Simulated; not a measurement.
## Molecular dynamics of Li$_{4}$Mn$_{3}$O$_{7}$

Input file:

```yaml
accuracy: low
crystal:
  lattice:
    - [5.1418, 0.0, 0.0]
    - [-0.651096, 5.323194, 0.0]
    - [-1.929531, -2.311391, 9.739558]
  atoms:
    - { symbol: Li, position: [0.30037241, 0.73449341, 0.79024156] }
    - { symbol: Li, position: [0.39330854, 0.17077992, 0.93799302] }
    - { symbol: Li, position: [0.12063557, 0.02843733, 0.64490145] }
    - { symbol: Li, position: [0.00267122, 0.48385688, 0.49191495] }
    - { symbol: Li, position: [0.78375711, 0.94419431, 0.33100948] }
    - { symbol: Li, position: [0.76045143, 0.47080815, 0.20798445] }
    - { symbol: Li, position: [0.61769629, 0.80577352, 0.05204661] }
    - { symbol: Li, position: [0.07670128, 0.54655388, -0.00226018] }
    - { symbol: Mn, position: [0.85213362, 0.97255869, 0.86698564], spin: 3.5 }
    - { symbol: Mn, position: [0.14029279, 0.09405827, 0.14683859], spin: 3.5 }
    - { symbol: Mn, position: [0.27734595, 0.6814696, 0.29965601], spin: 3.5 }
    - { symbol: Mn, position: [0.3994968, 0.23829108, 0.44243498], spin: 3.5 }
    - { symbol: Mn, position: [0.58750772, 0.79279054, 0.58534388], spin: 3.5 }
    - { symbol: Mn, position: [0.69759979, 0.37856398, 0.70412297], spin: 3.5 }
    - { symbol: O, position: [0.52356924, 1.02902859, 0.76690865] }
    - { symbol: O, position: [0.71384266, 0.61924487, 0.86771875] }
    - { symbol: O, position: [0.36216518, 0.44879002, 0.61434949] }
    - { symbol: O, position: [0.24947887, 0.8456807, 0.47739967] }
    - { symbol: O, position: [0.08059356, 0.36567229, 0.32429791] }
    - { symbol: O, position: [0.95469638, 0.80509624, 0.19991852] }
    - { symbol: O, position: [0.8142337, 0.12979355, 0.05057021] }
    - { symbol: O, position: [0.00359353, 0.27159369, 0.81941051] }
    - { symbol: O, position: [0.25555055, 0.90795977, 0.98279141] }
    - { symbol: O, position: [0.89756222, 0.72239202, 0.66398226] }
    - { symbol: O, position: [0.75666516, 0.13592551, 0.54073873] }
    - { symbol: O, position: [0.5932203, 0.60615535, 0.4028994] }
    - { symbol: O, position: [0.45229428, 0.0061132, 0.26125987] }
    - { symbol: O, position: [0.31495564, 0.44335913, 0.12348482] }
magnetization:
  spin_polarized: true
basis:
  ecutwfc: 420.0
kpoints:
  mp_grid: { grid: [2, 2, 1] }
hamiltonian:
  xc: pbe
scf:
  occupations: { method: fermi_dirac, width: 0.05 }
  lower_state_search: "off"
md:
  timestep: 1.5
  n_steps: 100
  ensemble: nve
  temperature: 2400.0
  initial_velocities: maxwell_boltzmann
  seed: 342188
```

Command:

```bash
$ dft run input.yaml --threads 2 --pin off --max-ram 5120MiB --backend cpu --events-out ev --progress --plain --runs-dir out
```

It goes on from the last frame of an earlier run, with new velocities.

Output, in part (step lines):

```
md step     0: t =     0.00 fs  T =  2400.0 K  F+E_penalty+E_count = -32989.05797755 eV  E_kin = 8.376048 eV  conserved = -32980.68192962 eV  (31 SCF iters)
md step     1: t =     1.50 fs  T =  2364.0 K  F+E_penalty+E_count = -32988.93318098 eV  E_kin = 8.250566 eV  conserved = -32980.68261488 eV  (21 SCF iters)
md step     2: t =     3.00 fs  T =  2301.2 K  F+E_penalty+E_count = -32988.71421592 eV  E_kin = 8.031107 eV  conserved = -32980.68310855 eV  (23 SCF iters)
md step     3: t =     4.50 fs  T =  2210.1 K  F+E_penalty+E_count = -32988.39633280 eV  E_kin = 7.713190 eV  conserved = -32980.68314264 eV  (25 SCF iters)
md step     4: t =     6.00 fs  T =  2091.6 K  F+E_penalty+E_count = -32987.98242480 eV  E_kin = 7.299896 eV  conserved = -32980.68252913 eV  (23 SCF iters)
md step     5: t =     7.50 fs  T =  1949.6 K  F+E_penalty+E_count = -32987.48551321 eV  E_kin = 6.804304 eV  conserved = -32980.68120926 eV  (23 SCF iters)
md step     6: t =     9.00 fs  T =  1790.8 K  F+E_penalty+E_count = -32986.92928833 eV  E_kin = 6.249942 eV  conserved = -32980.67934627 eV  (24 SCF iters)
md step     7: t =    10.50 fs  T =  1624.1 K  F+E_penalty+E_count = -32986.34537725 eV  E_kin = 5.667985 eV  conserved = -32980.67739204 eV  (23 SCF iters)
[... lines left out ...]
```

The steps, from the saved trajectory:

| time (fs) | T (K) | potential energy less start (eV) | conserved less start (meV/atom) |
| --- | --- | --- | --- |
| 0 | 2400 | 0.000 | 0.00 |
| 4.5 | 2210 | 0.662 | -0.04 |
| 9 | 1791 | 2.129 | 0.09 |
| 13.5 | 1307 | 3.823 | 0.31 |
| 18 | 1022 | 4.821 | 0.46 |
| 22.5 | 1082 | 4.609 | 0.30 |
| 27 | 1328 | 3.744 | 0.11 |
| 31.5 | 1537 | 3.014 | 0.09 |
| 36 | 1634 | 2.677 | 0.09 |
| 40.5 | 1605 | 2.778 | 0.11 |
| 45 | 1489 | 3.186 | 0.19 |
| 49.5 | 1390 | 3.532 | 0.24 |
| 54 | 1422 | 3.424 | 0.39 |
| 58.5 | 1715 | 2.396 | 0.16 |
| 63 | 2039 | 1.257 | -0.09 |
| 67.5 | 2114 | 0.999 | 0.04 |
| 72 | 2020 | 1.331 | 0.19 |
| 76.5 | 1897 | 1.759 | 0.19 |
| 81 | 1776 | 2.183 | 0.20 |
| 85.5 | 1684 | 2.506 | 0.22 |
| 90 | 1635 | 2.672 | 0.10 |
| 94.5 | 1525 | 3.055 | 0.06 |
| 99 | 1336 | 3.721 | 0.24 |
| 103.5 | 1246 | 4.037 | 0.35 |
| 108 | 1364 | 3.623 | 0.26 |
| 112.5 | 1596 | 2.811 | 0.19 |
| 117 | 1835 | 1.976 | 0.11 |
| 121.5 | 1975 | 1.486 | 0.05 |
| 126 | 1937 | 1.616 | 0.04 |
| 130.5 | 1731 | 2.340 | 0.18 |
| 135 | 1519 | 3.088 | 0.41 |
| 139.5 | 1525 | 3.063 | 0.35 |
| 144 | 1698 | 2.454 | 0.10 |
| 148.5 | 1796 | 2.109 | 0.04 |

All steps were run. The conserved energy stayed within 0.46 meV per atom of its start (net change 0.046 meV per atom), so the integration is sound. A run of 0.15 ps of so small a system gives no equilibrium averages. No Hubbard correction was used and the magnetic state wasn't searched. Limits of this set-up: coarse k mesh, low accuracy level.

Mean squared displacements from the first frame to the last, about the centre of mass: Li 0.60 Å², Mn 0.11 Å², O 0.14 Å².

Last frame:

```xyz
28
Lattice="5.1418 0.0000 0.0000 -0.6511 5.3232 0.0000 -1.9295 -2.3114 9.7396" Properties=species:S:1:pos:R:3
Li -0.468 1.407 7.975
Li 0.187 -0.947 9.228
Li -0.664 -1.023 6.308
Li -1.674 2.051 5.061
Li 3.322 4.428 3.662
Li 2.882 0.859 1.385
Li 1.861 3.785 0.926
Li -0.396 2.719 0.068
Mn 1.937 3.226 8.255
Mn 0.468 0.127 1.407
Mn 0.398 2.779 2.799
Mn 1.370 0.472 4.061
Mn 0.953 3.076 5.836
Mn 2.084 0.337 7.093
O 0.333 3.774 7.412
O 1.263 0.773 8.823
O 0.726 1.018 6.176
O -0.330 3.725 4.580
O -0.378 0.679 3.073
O 4.256 3.579 1.903
O 4.061 0.381 0.312
O -1.566 -0.474 7.842
O -1.221 2.491 9.652
O 3.033 2.577 6.778
O 2.902 -0.131 4.949
O 1.861 2.293 4.095
O 1.992 -0.485 2.565
O 1.175 2.041 1.248
```

The run took 22 min on 2 threads of Intel(R) Xeon(R) Platinum 8259CL CPU @ 2.50GHz (Skylake/Cascade Lake) (shared host), peak memory 0.95 GiB.
